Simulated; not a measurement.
# C4H9F3NTa: single points with varied inputs, part 2 of 2

Gaussian basis; the settings change from run to run. The steps go on from the part before.

## Step 6: PBE0-DH/def2-SVPD

Set apart from the defaults: a point charge of 0.50 e beside it, the search for lower states set to off.

The input, in.yaml:

```yaml
crystal:
  periodic: [false, false, false]
  atoms:
    - {symbol: C, position_ang: [-1.238155, -1.222391, 0.195616]}
    - {symbol: C, position_ang: [-0.077856, -0.254798, 0.419389]}
    - {symbol: C, position_ang: [-0.416655, 0.723826, 1.541914]}
    - {symbol: C, position_ang: [1.194537, -1.027751, 0.760207]}
    - {symbol: N, position_ang: [0.143183, 0.488064, -0.789441]}
    - {symbol: Ta, position_ang: [0.411634, 1.393273, -2.265141]}
    - {symbol: F, position_ang: [0.185682, 3.217583, -1.864826]}
    - {symbol: F, position_ang: [-0.854242, 0.811569, -3.529421]}
    - {symbol: F, position_ang: [2.165598, 1.034739, -2.843399]}
    - {symbol: H, position_ang: [-1.429706, -1.802900, 1.101378]}
    - {symbol: H, position_ang: [-2.147364, -0.676745, -0.064550]}
    - {symbol: H, position_ang: [-1.008503, -1.914540, -0.616952]}
    - {symbol: H, position_ang: [-1.316699, 1.291221, 1.296838]}
    - {symbol: H, position_ang: [-0.590440, 0.185396, 2.476782]}
    - {symbol: H, position_ang: [0.402660, 1.428906, 1.695717]}
    - {symbol: H, position_ang: [1.055248, -1.604349, 1.677931]}
    - {symbol: H, position_ang: [1.451429, -1.717458, -0.046254]}
    - {symbol: H, position_ang: [2.031850, -0.342341, 0.905814]}
basis:
  gaussian: {orbitals: def2-SVPD, point_charges: [{charge: 0.50, position_ang: [4.796, -0.452, -0.195]}]}
hamiltonian: {xc: {name: PBE0-DH}}
scf: {lower_state_search: off}
output: {forces: true}
```

On the command line:

```sh
> dft run in.yaml --threads 4 --pin off --events-out ev --progress --plain --max-ram 66560MiB --backend cuda --devices 0, --max-vram 37GiB
```

Standard output (excerpt; [...] marks lines left out):

```text
Functional definition: PBE0-DH
  name "PBE0-DH"
  cite "Brémond & Adamo, J. Chem. Phys. 135, 024106 (2011) doi:10.1063/1.3604569"
  cite "Perdew, Burke & Ernzerhof, Phys. Rev. Lett. 77, 3865 (1996) doi:10.1103/PhysRevLett.77.3865"
[...]
2696 factors; integrals over basis functions are off by at most 9.0e-4 eV
[...]
mean field -15459.81986485 eV, -568.1379009910 hartree, gradient 9.4e-6 eV, S^2 0.000000; 0 other end points of the search recorded, 0 dependent functions left out
8 core orbitals not correlated: weight in the atoms' cores, before any rotation towards them, 1.000 or more for the frozen orbitals, at most 0.000 for the correlated occupied ones
reference -15459.81989729 eV, -568.1379021830 hartree; 32, 32 occupied and 236, 236 virtual orbitals, 2696 factors
second order -57.55866101 eV of doubles, -0.00000000 eV of singles
[...]
Atom 9 at    -1.429706    -1.802900     1.101378 Å, force    -0.028170    -0.056833     0.092144 eV/Å
Atom 10 at    -2.147364    -0.676745    -0.064550 Å, force    -0.066252     0.050659    -0.013939 eV/Å
Atom 11 at    -1.008503    -1.914540    -0.616952 Å, force     0.008927    -0.075602    -0.081897 eV/Å
Atom 12 at    -1.316699     1.291221     1.296838 Å, force    -0.070460     0.041303    -0.018829 eV/Å
Atom 13 at    -0.590440     0.185396     2.476782 Å, force    -0.026129    -0.051784     0.095955 eV/Å
Atom 14 at     0.402660     1.428906     1.695717 Å, force     0.077249     0.090406     0.027313 eV/Å
Atom 15 at     1.055248    -1.604349     1.677931 Å, force     0.013407    -0.051901     0.089684 eV/Å
Atom 16 at     1.451429    -1.717458    -0.046254 Å, force    -0.016255    -0.120562    -0.105877 eV/Å
Atom 17 at     2.031850    -0.342341     0.905814 Å, force     0.096776     0.183737     0.086139 eV/Å
Dipole moment:    -0.287492    -0.156250     0.293818 e Å
Checks for a lower state left out: starts, cluster_reference, orbital_swaps, neighbouring_geometries, increment
```

Wall time 7.5 s (1 × H100 (card shared with other runs) with 4 threads of AMD EPYC 7R13, shared host); peak host memory 2 GiB.

Largest force 0.598 eV/Å, dipole 2.11 D.

## Step 7: RPBE/def2-mTZVPP

Set apart from the defaults: a grid of angular degree 47, high accuracy, the search for lower states set to light.

Edit in.yaml of step 6 so:

```diff
@@ -22,5 +22,6 @@
 basis:
-  gaussian: {orbitals: def2-SVPD, point_charges: [{charge: 0.50, position_ang: [4.796, -0.452, -0.195]}]}
-hamiltonian: {xc: {name: PBE0-DH}}
-scf: {lower_state_search: off}
+  gaussian: {orbitals: def2-mTZVPP, final_grid: {core_spheres: 20, valence_spheres: 16, degree: 47}}
+hamiltonian: {xc: {name: RPBE}}
+accuracy: high
+scf: {lower_state_search: light}
 output: {forces: true}
```

On the command line:

```sh
> dft run in.yaml --threads 4 --pin off --events-out ev --progress --plain --max-ram 66560MiB --backend cpu
```

Standard output (excerpt; [...] marks lines left out):

```text
Functional definition: RPBE
  name "RPBE"
  cite "Hammer, Hansen & Nørskov, Phys. Rev. B 59, 7413 (1999) doi:10.1103/PhysRevB.59.7413"
  cite "Perdew, Burke & Ernzerhof, Phys. Rev. Lett. 77, 3865 (1996) doi:10.1103/PhysRevLett.77.3865"
[...]
5503 factors; integrals over basis functions are off by at most 1.6e-7 eV
[...]
mean field -15500.48731414 eV, -569.6324021870 hartree, gradient 3.4e-8 eV, S^2 0.000000; 0 other end points of the search recorded, 0 dependent functions left out
[...]
reference -15500.48731944 eV, -569.6324023819 hartree; 40, 40 occupied and 213, 213 virtual orbitals, 5503 factors
Total energy: -15500.48731944 eV, -569.6324023819 hartree
Atom 0 at    -1.238155    -1.222391     0.195616 Å, force    -0.242342    -0.210539    -0.027200 eV/Å
Atom 1 at    -0.077856    -0.254798     0.419389 Å, force     0.000457     0.000272    -0.000845 eV/Å
[...]
Atom 8 at     2.165598     1.034739    -2.843399 Å, force     0.959722    -0.220708    -0.280459 eV/Å
Atom 9 at    -1.429706    -1.802900     1.101378 Å, force    -0.082235    -0.174885     0.222828 eV/Å
Atom 10 at    -2.147364    -0.676745    -0.064550 Å, force    -0.263588     0.109736    -0.069415 eV/Å
Atom 11 at    -1.008503    -1.914540    -0.616952 Å, force     0.025301    -0.204479    -0.209644 eV/Å
Atom 12 at    -1.316699     1.291221     1.296838 Å, force    -0.238400     0.169688    -0.027857 eV/Å
Atom 13 at    -0.590440     0.185396     2.476782 Å, force    -0.053710    -0.108120     0.269081 eV/Å
Atom 14 at     0.402660     1.428906     1.695717 Å, force     0.197826     0.204691     0.073378 eV/Å
Atom 15 at     1.055248    -1.604349     1.677931 Å, force     0.001730    -0.168282     0.242290 eV/Å
Atom 16 at     1.451429    -1.717458    -0.046254 Å, force     0.100216    -0.198411    -0.192348 eV/Å
Atom 17 at     2.031850    -0.342341     0.905814 Å, force     0.247407     0.150718     0.049233 eV/Å
Dipole moment:    -0.047673    -0.160111     0.260603 e Å
```

Wall time 23 s (4 threads of AMD EPYC 7R13, shared host); peak memory 2 GiB.

Largest force 1.024 eV/Å, dipole 1.49 D.

## Step 8: SVWN5/ANO-RCC-VTZP

This run has charge +1, multiplicity 2, restricted open-shell orbitals, a grid of angular degree 11.

Edit in.yaml of step 7 so:

```diff
@@ -22,6 +22,6 @@
 basis:
-  gaussian: {orbitals: def2-mTZVPP, final_grid: {core_spheres: 20, valence_spheres: 16, degree: 47}}
-hamiltonian: {xc: {name: RPBE}}
-accuracy: high
-scf: {lower_state_search: light}
+  gaussian: {orbitals: ANO-RCC-VTZP, final_grid: {core_spheres: 5, valence_spheres: 4, degree: 11}}
+total_charge: 1
+magnetization: {spin_polarized: false, initial_magnetization: 1}
+hamiltonian: {xc: {name: SVWN5}}
 output: {forces: true}
```

On the command line:

```sh
> dft run in.yaml --threads 4 --pin off --events-out ev --progress --plain --max-ram 66560MiB --backend cuda --devices 0, --max-vram 37GiB
```

Standard output (excerpt; [...] marks lines left out):

```text
Functional definition: SVWN5
  name "SVWN5"
  cite "Dirac, Proc. Camb. Phil. Soc. 26, 376 (1930) doi:10.1017/S0305004100016108"
  cite "Slater, Phys. Rev. 81, 385 (1951) doi:10.1103/PhysRev.81.385"
  cite "Vosko, Wilk & Nusair, Can. J. Phys. 58, 1200 (1980) doi:10.1139/p80-159"
[...]
3213 factors; their error is unknown
[...]
mean field -438259.26264629 eV, -16105.7308394535 hartree, gradient 1.7e-6 eV, S^2 0.750000; 14 other end points of the search recorded, 0 dependent functions left out
[...]
reference -438259.26273862 eV, -16105.7308428465 hartree; 70, 69 occupied and 400, 401 virtual orbitals, 3213 factors
Total energy: -438259.26273862 eV, -16105.7308428465 hartree
Relativity: scalar
Atom 0 at    -1.238155    -1.222391     0.195616 Å, force     0.470784    -0.112645    -0.424588 eV/Å
[...]
Atom 8 at     2.165598     1.034739    -2.843399 Å, force    -1.949108     0.043015     0.770841 eV/Å
Atom 9 at    -1.429706    -1.802900     1.101378 Å, force     0.141853    -0.077787     0.401219 eV/Å
Atom 10 at    -2.147364    -0.676745    -0.064550 Å, force    -0.130196     0.235995    -0.057109 eV/Å
Atom 11 at    -1.008503    -1.914540    -0.616952 Å, force    -0.097214    -0.326278    -0.257187 eV/Å
Atom 12 at    -1.316699     1.291221     1.296838 Å, force    -0.301303     0.166777    -0.033191 eV/Å
Atom 13 at    -0.590440     0.185396     2.476782 Å, force     0.048315    -0.284548     0.156552 eV/Å
Atom 14 at     0.402660     1.428906     1.695717 Å, force     0.196288     0.286451     0.294692 eV/Å
Atom 15 at     1.055248    -1.604349     1.677931 Å, force    -0.459717    -0.007260     0.358196 eV/Å
Atom 16 at     1.451429    -1.717458    -0.046254 Å, force     0.086064    -0.212652    -0.237473 eV/Å
Atom 17 at     2.031850    -0.342341     0.905814 Å, force     0.102665     0.230518     0.045842 eV/Å
Dipole moment:    -0.145300    -0.770800     1.156179 e Å
```

Run time: 54 s. Hardware: 1 × H100 (card shared with other runs) with 4 threads of AMD EPYC 7R13, shared host; peak host memory 1.8 GiB.

Largest force 5.790 eV/Å.

## Step 9: RPBE/def2-mTZVP

Options: a grid of angular degree 47.

Edit in.yaml of step 8 so:

```diff
@@ -22,6 +22,4 @@
 basis:
-  gaussian: {orbitals: ANO-RCC-VTZP, final_grid: {core_spheres: 5, valence_spheres: 4, degree: 11}}
-total_charge: 1
-magnetization: {spin_polarized: false, initial_magnetization: 1}
-hamiltonian: {xc: {name: SVWN5}}
+  gaussian: {orbitals: def2-mTZVP, final_grid: {core_spheres: 20, valence_spheres: 16, degree: 47}}
+hamiltonian: {xc: {name: RPBE}}
 output: {forces: true}
```

On the command line:

```sh
> dft run in.yaml --threads 4 --pin off --events-out ev --progress --plain --max-ram 66560MiB --backend cpu
```

Standard output (excerpt; [...] marks lines left out):

```text
Functional definition: RPBE
  name "RPBE"
  cite "Hammer, Hansen & Nørskov, Phys. Rev. B 59, 7413 (1999) doi:10.1103/PhysRevB.59.7413"
  cite "Perdew, Burke & Ernzerhof, Phys. Rev. Lett. 77, 3865 (1996) doi:10.1103/PhysRevLett.77.3865"
[...]
2036 factors; their error is unknown
[...]
mean field -15500.05895105 eV, -569.6166601337 hartree, gradient 5.6e-5 eV, S^2 0.000000; 0 other end points of the search recorded, 0 dependent functions left out
[...]
reference -15500.05900590 eV, -569.6166621497 hartree; 40, 40 occupied and 175, 175 virtual orbitals, 2036 factors
Total energy: -15500.05900590 eV, -569.6166621497 hartree
Atom 0 at    -1.238155    -1.222391     0.195616 Å, force    -0.212977    -0.178441    -0.038651 eV/Å
Atom 1 at    -0.077856    -0.254798     0.419389 Å, force    -0.014643    -0.050764     0.082623 eV/Å
[...]
Atom 8 at     2.165598     1.034739    -2.843399 Å, force     0.917273    -0.211728    -0.266912 eV/Å
Atom 9 at    -1.429706    -1.802900     1.101378 Å, force    -0.086584    -0.173729     0.211271 eV/Å
Atom 10 at    -2.147364    -0.676745    -0.064550 Å, force    -0.258302     0.096913    -0.067378 eV/Å
Atom 11 at    -1.008503    -1.914540    -0.616952 Å, force     0.015486    -0.200906    -0.200298 eV/Å
Atom 12 at    -1.316699     1.291221     1.296838 Å, force    -0.228442     0.167966    -0.018177 eV/Å
Atom 13 at    -0.590440     0.185396     2.476782 Å, force    -0.053642    -0.096496     0.264772 eV/Å
Atom 14 at     0.402660     1.428906     1.695717 Å, force     0.185022     0.201121     0.077770 eV/Å
Atom 15 at     1.055248    -1.604349     1.677931 Å, force     0.010472    -0.166079     0.233771 eV/Å
Atom 16 at     1.451429    -1.717458    -0.046254 Å, force     0.104249    -0.193716    -0.179776 eV/Å
Atom 17 at     2.031850    -0.342341     0.905814 Å, force     0.243784     0.137194     0.049174 eV/Å
Dipole moment:    -0.048935    -0.164349     0.267514 e Å
```

Run time: 7 s. Hardware: 4 threads of AMD EPYC 7R13, shared host; peak memory 0.44 GiB.

Largest force 0.979 eV/Å, dipole 1.53 D.

## Step 10: wPBEh/def2-mTZVP

Edit in.yaml of step 9 so:

```diff
@@ -22,4 +22,3 @@
 basis:
-  gaussian: {orbitals: def2-mTZVP, final_grid: {core_spheres: 20, valence_spheres: 16, degree: 47}}
-hamiltonian: {xc: {name: RPBE}}
-output: {forces: true}
+  gaussian: {orbitals: def2-mTZVP}
+hamiltonian: {xc: {name: wPBEh}}
```

The command is unchanged.

Standard output (excerpt; [...] marks lines left out):

```text
Functional definition: wPBEh
  name "wPBEh"
  cite "Heyd, Scuseria & Ernzerhof, J. Chem. Phys. 118, 8207 (2003) doi:10.1063/1.1564060"
  cite "Krukau, Vydrov, Izmaylov & Scuseria, J. Chem. Phys. 125, 224106 (2006) doi:10.1063/1.2404663"
  cite "Heyd & Scuseria, J. Chem. Phys. 120, 7274 (2004) doi:10.1063/1.1668634"
  cite "Ernzerhof & Perdew, J. Chem. Phys. 109, 3313 (1998) doi:10.1063/1.476928"
  cite "Perdew, Burke & Ernzerhof, Phys. Rev. Lett. 77, 3865 (1996) doi:10.1103/PhysRevLett.77.3865"
  parent pbe
[...]
2110 factors; their error is unknown
176 factors; integrals over basis functions are off by at most 2.1e-7 eV
[...]
mean field -15485.05497368 eV, -569.0652741356 hartree, gradient 7.8e-5 eV, S^2 0.000000; 0 other end points of the search recorded, 0 dependent functions left out
reference -15485.05502913 eV, -569.0652761731 hartree; 40, 40 occupied and 175, 175 virtual orbitals, 2110 factors
Total energy: -15485.05502913 eV, -569.0652761731 hartree
```

Wall time 6 s (4 threads of AMD EPYC 7R13, shared host); peak memory 0.75 GiB.

## Step 11: All runs side by side

| level | charge | multiplicity | geometry | functions | energy (eV) | time |
| --- | --- | --- | --- | --- | --- | --- |
| SPW92/def2-mTZVP | 0 | 1 | relaxed | 215 | -15392.160 | 3.2 s |
| B97/ANO-RCC-VTZP | 0 | 1 | shaken, point charge | 470 | -438631.566 | 12 s |
| revPBE0/def2-SVP | 0 | 1 | relaxed | 189 | -15478.267 | 7 s |
| PBEsol/def2-SVP | 0 | 1 | scaled | 189 | -15413.511 | 4 s |
| PBE0-DH/def2-SVPD | 0 | 1 | relaxed, point charge | 276 | -15467.015 | 7.5 s |
| RPBE/def2-mTZVPP | 0 | 1 | relaxed | 253 | -15500.487 | 23 s |
| SVWN5/ANO-RCC-VTZP | 1 | 2 | relaxed | 470 | -438259.263 | 54 s |
| RPBE/def2-mTZVP | 0 | 1 | relaxed | 215 | -15500.059 | 7 s |
| wPBEh/def2-mTZVP | 0 | 1 | relaxed | 215 | -15485.055 | 6 s |

## Step 12: Outcome

This closing draws on all 2 parts.

| quantity | value |
| --- | --- |
| runs | 9 |
| quickest | SPW92/def2-mTZVP, 3.2 s |
| slowest | SVWN5/ANO-RCC-VTZP, 54 s |
| spread of total energies, same state and geometry | 108.3 eV |
| dipole, same state and geometry | 1.49 to 1.55 D |

**Reading.** SVWN5/ANO-RCC-VTZP took 17 times as long as SPW92/def2-mTZVP. The jobs differ in tasks and options as well as level. The totals spread over 108 eV; they can't be compared across methods or bases. At the PBE0-D4/def2-TZVP geometry and in the same state, the sound runs without point charges leave forces up to 1.02 eV/Å (RPBE/def2-mTZVPP), against 4.2 eV/Å where the atoms were moved. At that geometry and state the dipole changes by 4 % between the lowest and highest value.
